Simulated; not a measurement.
# NaScSe2: a trial structure relaxed, part 2 of 2

Where does NaScSe2 go from the start given, structure reported for this formula (R-3m, No. 166)?

DFT PBE, scalar-relativistic, plane waves, PAW. The steps go on from the part before.

## Step 4: Changing settings: scf.algorithm direct_min, ecutwfc left out

File input.yaml:

```yaml
crystal:
  lattice:
    - [1.9697959807, 1.1372622397, 6.9629669401]
    - [-1.9697959807, 1.1372622397, 6.9629669401]
    - [0.0, -2.2745244794, 6.9629669401]
  atoms:
    - { symbol: Na, position: [0.0, 0.0, 0.0] }
    - { symbol: Sc, position: [0.5, 0.5, 0.5] }
    - { symbol: Se, position: [0.2393081079, 0.2393081079, 0.2393081079] }
    - { symbol: Se, position: [0.7606918921, 0.7606918921, 0.7606918921] }
kpoints:
  mp_grid: { grid: [12, 12, 12] }
hamiltonian:
  xc: pbe
scf:
  occupations: { method: gaussian, width: 0.02 }
  algorithm: direct_min
output:
  forces: true
  eigenvalues: true
  stress: true
```

Run with:

```sh
> dft run input.yaml --threads 1 --pin off --max-ram 2560MiB --backend cpu --events-out ev --progress --plain --runs-dir out
```

Log, cut to the lines that bear on the results:

```text
Warning: RAYON_NUM_THREADS=1 ignored (pool sized by the plan → 1); use --threads N
[...]
Pseudopotentials: kind: paw
Pseudopotential: Na, paw, valence charge 9, recommended cutoff 420 eV (normal), Na.paw
Pseudopotential: Sc, paw, valence charge 11, recommended cutoff 420 eV (normal), Sc.paw
Pseudopotential: Se, paw, valence charge 16, recommended cutoff 420 eV (normal), Se.paw
Functional definition: PBE
[...]
Crystal: 4 atoms, lattice volume = 93.590 Å³
Basis set: ecut = 420 eV, 1823 PW (Γ), FFT grids on a1−a3, a2−a3, a3, exchange–correlation on 54×54×100 points (8 copies of the dense FFT grid, shifted against one another)
Bands: 32, of which v1, the nominal top of the filled ones, is band 26 counted from 1 (25 counted from 0)
Symmetry: 12 space group operations
Space group: R-3m (ITA 166), of the structure as read, at distance tolerance 4.5e-5 Å
k-points: 189 of 1728
[...]
SCF converged after 5 iterations
Stability not checked: this state was not tested for a lower state beside it, because a direct minimisation reached the state, and no test of it is asked (direct_minimisation; see scf.lower_state_search)
Free energy (F): -14566.746946 eV
[...]
E sigma→0 (E₀):  -14566.746946 eV
Fermi energy:    7.659635 eV
[...]
--- Forces (eV/Å), atoms counted from 1 ---
  atom   1  Na     0.00000000     0.00000000     0.00000000
  atom   2  Sc     0.00000000     0.00000000     0.00000000
  atom   3  Se     0.00000000     0.00000000     0.00103529
  atom   4  Se     0.00000000    -0.00000000    -0.00103529
[...]
--- Stress (GPa, compression-positive) ---
        0.025511       0.000000       0.000000
        0.000000       0.025511      -0.000000
        0.000000      -0.000000      -0.004006
  P = ⅓ Tr σ = 0.0157 GPa (0.157 kbar)
--- Band table (eV; the first three rows and the last of 189) ---
[...]
```

Run time: 76 s. Hardware: 1 thread of Arm Neoverse V2, shared host; peak memory 1.3 GiB.

```
    run     ending  energy change  pressure (GPa)  gap (eV)  force (eV/Å)  cycles     time
 step 3  converged              0             0.0      1.29          0.00       -  1.9 min
variant  converged   0.0 meV/atom             0.0      1.29          0.00       5     76 s
```

With the changed solver the energy agrees within 0.5 meV/atom.

## Step 5: Results

What follows sums up all 2 parts. Changes of volume or cell count from the first structure of part 1.

Formation energies count from the elements, computed with the same settings in runs not shown here.

| quantity | value |
| --- | --- |
| cell (conventional) | a = 3.940 Å, b = 3.940 Å, c = 20.889 Å, α = 90.00°, β = 90.00°, γ = 120.00° |
| space group | R-3m (No. 166) |
| volume | 23.40 Å³/atom |
| gap on the mesh | 1.29 eV |
| formation energy from the elements | -1.591 eV/atom |

In words: The space group stayed R-3m, and from the first guess the volume went from 22.95 to 23.40 Å³/atom. With -1.59 eV/atom it lies under the elements, which doesn't yet make it stable against other compounds of them.

These are semilocal Kohn-Sham gaps, which aren't the measured quantity. Such gaps usually fall short of the measured ones.
